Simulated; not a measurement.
# SbPt: response to strain

Aim: deform SbPt (equal xx and yy strain of -1 %) and compute stress, forces and field gradients with LAPW, PAW and all-electron datasets made for the crystal.

Method: DFT LDA, scalar-relativistic.

## Step 1: The starting structure

The structure is hexagonal, space group P6_3/mmc (No. 194). The conventional cell has a = 4.130 Å, b = 4.130 Å, c = 5.472 Å, α = 90.00°, β = 90.00°, γ = 120.00°. Sb (site symmetry -6m2) is surrounded by 6 Pt at 2.75 Å. Around Pt (site symmetry -3m) lie 2 Pt at 2.74 Å and 6 Sb at 2.75 Å.

Coordinates:

```
CELL_PARAMETERS angstrom
4.13000 0.00000 0.00000
-2.06500 3.57668 0.00000
0.00000 0.00000 5.47200
ATOMIC_POSITIONS crystal
Sb 0.33333 0.66667 0.25000
Sb 0.66667 0.33333 0.75000
Pt 0.00000 0.00000 0.00000
Pt 0.00000 0.00000 0.50000
```

Atoms are numbered in the order of the input: Sb1, Sb2, Pt3, Pt4.

## Step 2: The deformed structure

Space group P6_3/mmc before, P6_3/mmc after.

## Step 3: LAPW, all electrons

input.yaml

```yaml
crystal:
  lattice:
    - [4.0886978919, 0.0, 0.0]
    - [-2.044348946, 3.5409162428, 0.0]
    - [0.0, 0.0, 5.472]
  atoms:
    - { symbol: Sb, position: [0.3333333333, 0.6666666667, 0.25] }
    - { symbol: Sb, position: [0.6666666667, 0.3333333333, 0.75] }
    - { symbol: Pt, position: [0.0, 0.0, 0.0] }
    - { symbol: Pt, position: [0.0, 0.0, 0.5] }
kpoints:
  mp_grid: { grid: [11, 11, 8] }
  band_path:
    path:
      - [0.0, 0.0, 0.0]
      - [0.5, 0.0, 0.0]
      - [0.3333333333, 0.3333333333, 0.0]
      - [0.0, 0.0, 0.0]
      - [0.0, 0.0, 0.5]
      - [0.5, 0.0, 0.5]
      - [0.3333333333, 0.3333333333, 0.5]
      - [0.0, 0.0, 0.5]
      - [0.5, 0.0, 0.5]
    npoints: 5
scf:
  occupations: { method: fermi_dirac, width: 0.08 }
hamiltonian:
  xc: lda
  pseudopotentials: { kind: all_electron, lapw: { basis_error: 0.0005 } }
output:
  forces: true
  stress: true
  eigenvalues: true
```

Command:

```
dft run input.yaml --threads 1 --pin off --max-ram 4096MiB --backend cpu --events-out ev --progress --plain --runs-dir out
```

Output, shortened:

```text
LAPW: plane waves up to 8.867 Å⁻¹, error target 5.0e-4 eV per atom; small_component_spin mean_spin; Sb in spheres of 1.360 Å, 23 of its electrons in bands, Dirac shells []; Pt in spheres of 1.368 Å, 42 of its electrons in bands, Dirac shells []
[...]
Pseudopotentials: kind: all_electron
Pseudopotential: Sb, LAPW, valence charge 23, Koelling and Harmon's equation, gaussian nucleus
Pseudopotential: Pt, LAPW, valence charge 42, Koelling and Harmon's equation, gaussian nucleus
Functional definition: SPW92
[...]
Crystal: 4 atoms, lattice volume = 79.222 Å³
Basis set: ecut = 299.58294448350154 eV, 939 PW (Γ), exchange–correlation at level 2
Bands: 78, of which v1, the nominal top of the filled ones, is band 65 counted from 1 (64 counted from 0)
Symmetry: 24 space group operations
Space group: P63/mmc (ITA 194), of the structure as read, at distance tolerance 4.3e-5 Å
k-points: 80 of 968
[...]
SCF iter   1: F=—  HF=-1353800.582606 eV  |F-HF|=—  |Δ(HF+E_count)|=         —  Δρ=2.35e-2  dr2=2.55e-1  ethr=1.95e-4  ⟨swp⟩=3.0  Hψ=40230  notcnv=0
[...]
the basis was enlarged: its passes take 877.3 KiB over the memory plan, 1 of 1 planned eigensolver slots
[...]
SCF iter   7: F=-1353799.985217 eV  HF=-1353799.985217 eV  |F-HF|=4.66e-10  |Δ(HF+E_count)|=   1.05e-6  Δρ=7.88e-6  dr2=2.72e-8  ethr=7.37e-10  ⟨swp⟩=2.0  Hψ=18165  notcnv=0
[...]
NSCF: frozen V_eff on 41 k-points
SCF converged after 7 iterations
Free energy (F): -1353799.985217 eV
[...]
E sigma→0 (E₀):  -1353799.964238 eV
Entropy (-TS):   -0.041957 eV (-10.489 meV/atom)
Fermi energy:    21.057646 eV
[...]
--- Forces (eV/Å), atoms counted from 1 ---
  atom   1  Sb     0.00000000    -0.00000000     0.00000000
  atom   2  Sb    -0.00000000     0.00000000     0.00000000
  atom   3  Pt     0.00000000    -0.00000000    -0.00000000
  atom   4  Pt     0.00000000    -0.00000000     0.00000000
[...]
--- Stress (GPa, compression-positive) ---
        3.751809      -0.000000       0.000000
       -0.000000       3.751809       0.000000
        0.000000       0.000000       1.432901
  P = ⅓ Tr σ = 2.9788 GPa (29.788 kbar)
--- Band table (eV; the first three rows and the last of 80) ---
[...]
```

It took 3.6 min on 1 thread of Arm Neoverse V1, shared host; peak memory 1.2 GiB.

Read from it: pressure 2.98 GPa; no gap.

## Step 4: PAW with frozen cores

input.yaml

```yaml
crystal:
  lattice:
    - [4.0886978919, 0.0, 0.0]
    - [-2.044348946, 3.5409162428, 0.0]
    - [0.0, 0.0, 5.472]
  atoms:
    - { symbol: Sb, position: [0.3333333333, 0.6666666667, 0.25] }
    - { symbol: Sb, position: [0.6666666667, 0.3333333333, 0.75] }
    - { symbol: Pt, position: [0.0, 0.0, 0.0] }
    - { symbol: Pt, position: [0.0, 0.0, 0.5] }
kpoints:
  mp_grid: { grid: [11, 11, 8] }
scf:
  occupations: { method: fermi_dirac, width: 0.08 }
hamiltonian:
  xc: lda
  pseudopotentials: { kind: paw }
output:
  forces: true
  stress: true
  eigenvalues: true
  efg: { contact_densities: true }
```

Command:

```
dft run input.yaml --threads 1 --pin off --max-ram 4096MiB --backend cpu --events-out ev --progress --plain --runs-dir out
```

Output, shortened:

```text
Sb, Pt: output.efg is read without spin–orbit coupling, which moves field gradients at and beside such atoms by some per cent and up to a factor of two; PAW files take it under magnetization.noncollinear and magnetization.spin_orbit
[...]
Pseudopotentials: kind: paw
Pseudopotential: Sb, paw, valence charge 15, recommended cutoff 420 eV (normal)
Pseudopotential: Pt, paw, valence charge 18, recommended cutoff 420 eV (normal)
[... 1 set-up line as earlier in the session ...]
[...]
Crystal: 4 atoms, lattice volume = 79.222 Å³
Basis set: ecut = 420 eV, 1567 PW (Γ)
Bands: 40, of which v1, the nominal top of the filled ones, is band 33 counted from 1 (32 counted from 0)
[... 2 set-up lines as earlier in the session ...]
k-points: 80 of 968
[...]
--- Stress (GPa, compression-positive) ---
        3.719304       0.000000       0.000000
       -0.000000       3.719304       0.000000
        0.000000       0.000000       1.409378
  P = ⅓ Tr σ = 2.9493 GPa (29.493 kbar)
--- PAW observables at the nuclei: V_zz in 10²¹ V/m², potentials from the cell's mean, atoms counted from 1 ---
  atom   1  Sb V_zz =    +1.554672   η = 0.0000   by run symmetry: allowed
            electrostatic potential = -8417.930890 V   contact ρ = 1344740.682631 e/Å³
  atom   2  Sb V_zz =    +1.554672   η = 0.0000   by run symmetry: allowed
            electrostatic potential = -8417.930890 V   contact ρ = 1344740.682631 e/Å³
  atom   3  Pt V_zz =    -4.457494   η = 0.0000   by run symmetry: allowed
            electrostatic potential = -16121.507028 V   contact ρ = 12038611.796686 e/Å³
  atom   4  Pt V_zz =    -4.457494   η = 0.0000   by run symmetry: allowed
            electrostatic potential = -16121.507028 V   contact ρ = 12038611.796686 e/Å³
--- Band table (eV; the first three rows and the last of 80) ---
[...]
```

Wall time 17 s (1 thread of Arm Neoverse V1, shared host); peak memory 0.51 GiB.

Result: pressure 2.95 GPa; no gap; Vzz Sb1 1.55 (η = 0.00), Pt3 -4.46 (η = 0.00) (10²¹ V/m²).

## Step 5: All-electron PAW on datasets made for the crystal

input.yaml, as its differences from that of step 4:

```diff
@@ -16,3 +16,3 @@
   xc: lda
-  pseudopotentials: { kind: paw }
+  pseudopotentials: { kind: all_electron, datasets: crystal }
 output:
```

Command:

```
dft run input.yaml --threads 1 --pin off --max-ram 4096MiB --backend cpu --events-out ev --progress --plain --runs-dir out
```

Output:

```text
hamiltonian.pseudopotentials.datasets: crystal makes datasets for this crystal and solves the spheres of its atoms anew in each pass: cutoff 260.0 eV, the density's 1040.0 eV; for an error of 0.50 meV an atom under PBE, 2.0 meV for the cell; an energy difference from a run of another recipe may be off by several times the error for the cell, under r2SCAN by more, where some 0.1 meV an atom stays at smaller errors; Sb in spheres of 1.360 Å, 5 of its electrons in bands, 10 on its site; Pt in spheres of 1.365 Å, 10 of its electrons in bands, 8 on its site; only band paths and densities of states list, in semicore columns, the levels of the semicore shells that are solved separately: 4d of Sb, 5s of Pt, 5p of Pt
band count auto-derived: 21 (N_el = 30.0; filled up to band 15; 19 by the electrons, moments and atoms)
Sb, Pt: output.efg is read without spin–orbit coupling, which moves field gradients at and beside such atoms by some per cent and up to a factor of two; PAW files take it under magnetization.noncollinear and magnetization.spin_orbit
Engine: dft
[... 1 set-up line as earlier in the session ...]
Pseudopotential: Sb, paw, valence charge 15, recommended cutoff 260 eV (normal), Koelling and Harmon's equation, gaussian nucleus
Pseudopotential: Pt, paw, valence charge 18, recommended cutoff 260 eV (normal), Koelling and Harmon's equation, gaussian nucleus
[... 1 set-up line as earlier in the session ...]
  exchange = slater_x
  correlation = pw_c
Crystal: 4 atoms, lattice volume = 79.222 Å³
Basis set: ecut = 260 eV, 759 PW (Γ)
Bands: 21, of which v1, the nominal top of the filled ones, is band 15 counted from 1 (14 counted from 0)
[... 2 set-up lines as earlier in the session ...]
k-points: 80 of 968
Non-local potential: Sb, projectors of the file, l = 0: 1, l = 1: 1
Non-local potential: Pt, projectors of the file, l = 0: 1, l = 1: 1, l = 2: 2
PAW form: soft (Blöchl's): semilocal exchange-correlation on the pseudo side does not see the compensation charge
PAW one-centre angular grid: Sb, 110 points (default); XC on its mesh's 1859 points in the sphere
PAW one-centre angular grid: Pt, 590 points (default); XC on its mesh's 1813 points in the sphere
Initial density: superposition of atomic densities (neutral atoms: chi_scale 0, normalization atom)
Initial wavefunctions: pseudopotential atomic-orbital guess
Functional: x = slater, c = lda
iter 1 solved again at ethr=2.16e-2 eV; its pass at ethr=1.00e-1 eV (dr2=6.49e0 eV) is discarded
SCF iter   1: F=—  HF=-1353800.974072 eV  |F-HF|=—  |Δ(HF+E_count)|=         —  Δρ=7.38e-2  dr2=4.23e0  ethr=2.16e-2  ⟨swp⟩=3.1  Hψ=10821  notcnv=0
preconditioner: auto → Kerker (q_TF=auto, 2.321 Å⁻¹)  [metal: Δε(μ)=0.061 eV  Ē_g=8.209 eV  σ=0.080 eV  W_gap=0.18  n_scr=22 (ndim 8)  ℏωp=22.9 eV  f_vac=0.000  D(μ)=1.73/eV (n_scr^D=8)]
SCF iter   2: F=—  HF=-1353800.263745 eV  |F-HF|=—  |Δ(HF+E_count)|=   7.10e-1  Δρ=3.21e-2  dr2=7.33e-1  ethr=1.41e-2  ⟨swp⟩=2.9  Hψ=3486  notcnv=0
SCF iter   3: F=—  HF=-1353799.968448 eV  |F-HF|=—  |Δ(HF+E_count)|=   2.95e-1  Δρ=8.30e-3  dr2=9.62e-2  ethr=2.44e-3  ⟨swp⟩=3.2  Hψ=3965  notcnv=0
iter 4 solved again at ethr=2.31e-5 eV; its pass at ethr=3.21e-4 eV (dr2=6.94e-3 eV) is discarded
SCF iter   4: F=—  HF=-1353799.987862 eV  |F-HF|=—  |Δ(HF+E_count)|=   1.94e-2  Δρ=2.23e-3  dr2=6.96e-3  ethr=2.31e-5  ⟨swp⟩=2.0  Hψ=8566  notcnv=0  defer=1
SCF iter   5: F=—  HF=-1353799.985877 eV  |F-HF|=—  |Δ(HF+E_count)|=   1.99e-3  Δρ=1.15e-3  dr2=1.13e-3  ethr=2.31e-5  ⟨swp⟩=2.1  Hψ=2939  notcnv=0  defer=1
SCF iter   6: F=—  HF=-1353799.985579 eV  |F-HF|=—  |Δ(HF+E_count)|=   2.97e-4  Δρ=3.38e-4  dr2=1.66e-4  ethr=3.78e-6  ⟨swp⟩=2.5  Hψ=2984  notcnv=0
SCF iter   7: F=—  HF=-1353799.985545 eV  |F-HF|=—  |Δ(HF+E_count)|=   3.49e-5  Δρ=1.10e-4  dr2=1.56e-5  ethr=5.52e-7  ⟨swp⟩=2.3  Hψ=2969  notcnv=0
SCF iter   8: F=—  HF=-1353799.985543 eV  |F-HF|=—  |Δ(HF+E_count)|=   1.17e-6  Δρ=5.88e-5  dr2=4.25e-6  ethr=5.20e-8  ⟨swp⟩=2.9  Hψ=3074  notcnv=0
SCF iter   9: F=—  HF=-1353799.985543 eV  |F-HF|=—  |Δ(HF+E_count)|=   4.62e-7  Δρ=9.99e-6  dr2=1.37e-7  ethr=1.42e-8  ⟨swp⟩=3.0  Hψ=3277  notcnv=0
SCF iter  10: F=-1353799.985543 eV  HF=-1353799.985543 eV  |F-HF|=1.07e-8  |Δ(HF+E_count)|=   5.01e-8  Δρ=3.17e-6  dr2=1.10e-8  ethr=4.57e-10  ⟨swp⟩=3.0  Hψ=3331  notcnv=0
SCF 1 converged in 10 iterations: F = -1353799.985537 eV  dr2 = 1.10e-8
  Residual-converged pass: ⟨swp⟩=3.0  Hψ=3866  notcnv=0  max |occ|·‖R‖ = 6.5e-6 eV (tolerance 6.7e-6 eV)  dr2=1.10e-8  dr2_onsite=4.62e-9  max |Δocc| = 2.8e-9
SCF converged after 10 iterations
Free energy (F): -1353799.985537 eV
Harris-Foulkes:  -1353799.985537 eV  (|F-HF|=1.07e-8)
Internal energy: -1353799.943579 eV  (E = F + TS)
E sigma→0 (E₀):  -1353799.964558 eV
Entropy (-TS):   -0.041958 eV (-10.489 meV/atom)
Past the cutoff: the bands carry plane waves up to 1.75 times it, of which those up to 1.5 times it add -0.000375 eV an atom, each by itself; the spheres take 0.000353 eV an atom off the energy for waves past 1.75 times it
By the cutoff:   a pressure is off by up to 0.008 GPa (1.2 times the spheres' own share and the shells' term, over an atom's volume, and 0.004 GPa: a bound that held against runs at twice the plane waves)
Past the cutoffs: a stress includes 0.0005 GPa for waves and charges beyond them, in addition to the slope of what the spheres take
In the spheres:  the bands' charges fall short by 1.3e-6 e at most (sound up to 1e-3), those of shells solved beside the bands by 9.8e-7 e (sound up to 5e-4)
Fermi energy:    21.057635 eV
--- Per-component energies (eV) ---
  The terms above E_closure are by the made datasets' own strengths, without shells solved beside the bands.
--- Forces (eV/Å), atoms counted from 1 ---
  atom   1  Sb     0.00000000     0.00000000     0.00000000
  atom   2  Sb    -0.00000000    -0.00000000     0.00000000
  atom   3  Pt     0.00000000     0.00000000     0.00000000
  atom   4  Pt     0.00000000    -0.00000000    -0.00000000
  max |Σ_I F_I| component: 2.54e-17 eV/Å
--- Stress (GPa, compression-positive) ---
        3.755198      -0.000000       0.000000
        0.000000       3.755198       0.000000
        0.000000       0.000000       1.435693
  P = ⅓ Tr σ = 2.9820 GPa (29.820 kbar)
  It holds what live shells' own plane waves past their cutoff add
--- PAW observables at the nuclei: V_zz in 10²¹ V/m², potentials from the cell's mean, atoms counted from 1 ---
  atom   1  Sb V_zz =    +1.668885   η = 0.0000   by run symmetry: allowed
            electrostatic potential = -8413.799955 V   contact ρ = 1344592.896842 e/Å³
  atom   2  Sb V_zz =    +1.668885   η = 0.0000   by run symmetry: allowed
            electrostatic potential = -8413.799955 V   contact ρ = 1344592.896842 e/Å³
  atom   3  Pt V_zz =    -4.373189   η = 0.0000   by run symmetry: allowed
            electrostatic potential = -16115.004297 V   contact ρ = 12031251.042491 e/Å³
  atom   4  Pt V_zz =    -4.373189   η = 0.0000   by run symmetry: allowed
            electrostatic potential = -16115.004297 V   contact ρ = 12031251.042491 e/Å³
--- Band table (eV; the first three rows and the last of 80) ---
  k-point 0: bands = ["7.8480", "11.8378", "13.8033", "14.8717", "14.8717", "14.9670", "16.4560", "16.4560", "17.3228", "17.3228", "18.7638", "18.7638", "20.9794", "20.9794", "21.7411", "23.3613", "23.4971", "24.8106", "24.8106"]
  k-point 1: bands = ["7.9319", "11.3904", "14.3076", "14.9401", "14.9401", "15.0839", "16.5113", "16.5113", "17.1931", "17.1931", "18.5479", "18.5479", "21.2745", "21.2860", "21.2860", "22.7586", "23.8682", "24.7357", "24.7357"]
  k-point 2: bands = ["8.1809", "10.5974", "15.1417", "15.1417", "15.2302", "15.4156", "16.6742", "16.6742", "16.8424", "16.8424", "18.1195", "18.1195", "20.4171", "21.6835", "21.9630", "21.9630", "24.4989", "24.4989", "24.5702"]
  k-point 79: bands = ["10.6337", "10.6337", "14.6804", "14.6804", "15.2054", "15.2054", "16.2592", "16.2592", "17.2564", "17.2564", "17.4888", "17.4888", "18.6857", "18.6857", "19.4147", "19.4147", "25.2309", "25.2309", "26.3973"]
```

Run time: 38 s. Hardware: 1 thread of Arm Neoverse V1, shared host; peak memory 0.87 GiB.

Result: pressure 2.98 GPa; no gap; Vzz Sb1 1.67 (η = 0.00), Pt3 -4.37 (η = 0.00) (10²¹ V/m²).

## Step 6: Stress and forces compared

Stress (GPa, compression positive):

| method | xx | yy | zz | yz | xz | xy |
| --- | --- | --- | --- | --- | --- | --- |
| LAPW | 3.75 | 3.75 | 1.43 | 0.00 | 0.00 | 0.00 |
| PAW | 3.72 | 3.72 | 1.41 | 0.00 | 0.00 | 0.00 |
| crystal datasets | 3.76 | 3.76 | 1.44 | 0.00 | 0.00 | 0.00 |

| method | pressure (GPa) | Vzz Sb1 (10²¹ V/m²) | Vzz Pt3 (10²¹ V/m²) | SCF cycles, by the record's count |
| --- | --- | --- | --- | --- |
| LAPW | 2.98 | – | – | 7 |
| PAW | 2.95 | 1.55 | -4.46 | 6 |
| crystal datasets | 2.98 | 1.67 | -4.37 | 10 |

## Step 7: Outcome

```
                                 quantity                                           value
                                 pressure  LAPW 2.98, PAW 2.95, crystal datasets 2.98 GPa
largest shear or deviatoric stress (LAPW)                                        1.55 GPa
```

What this shows: The largest part of the stress beyond the pressure is 1.55 GPa in size, in the zz component; the atoms are carried along and not relaxed. No run of the undeformed cell stands beside it, so pressure and stress hold what the given cell had before the change, as far as its symmetry allows. PAW: stress within 0.04 GPa of LAPW. Crystal datasets: stress within 0.01 GPa of LAPW. Spin-orbit coupling is left out, though the cell holds Pt; in elements this heavy it can shift bands and gaps by tenths of an eV.
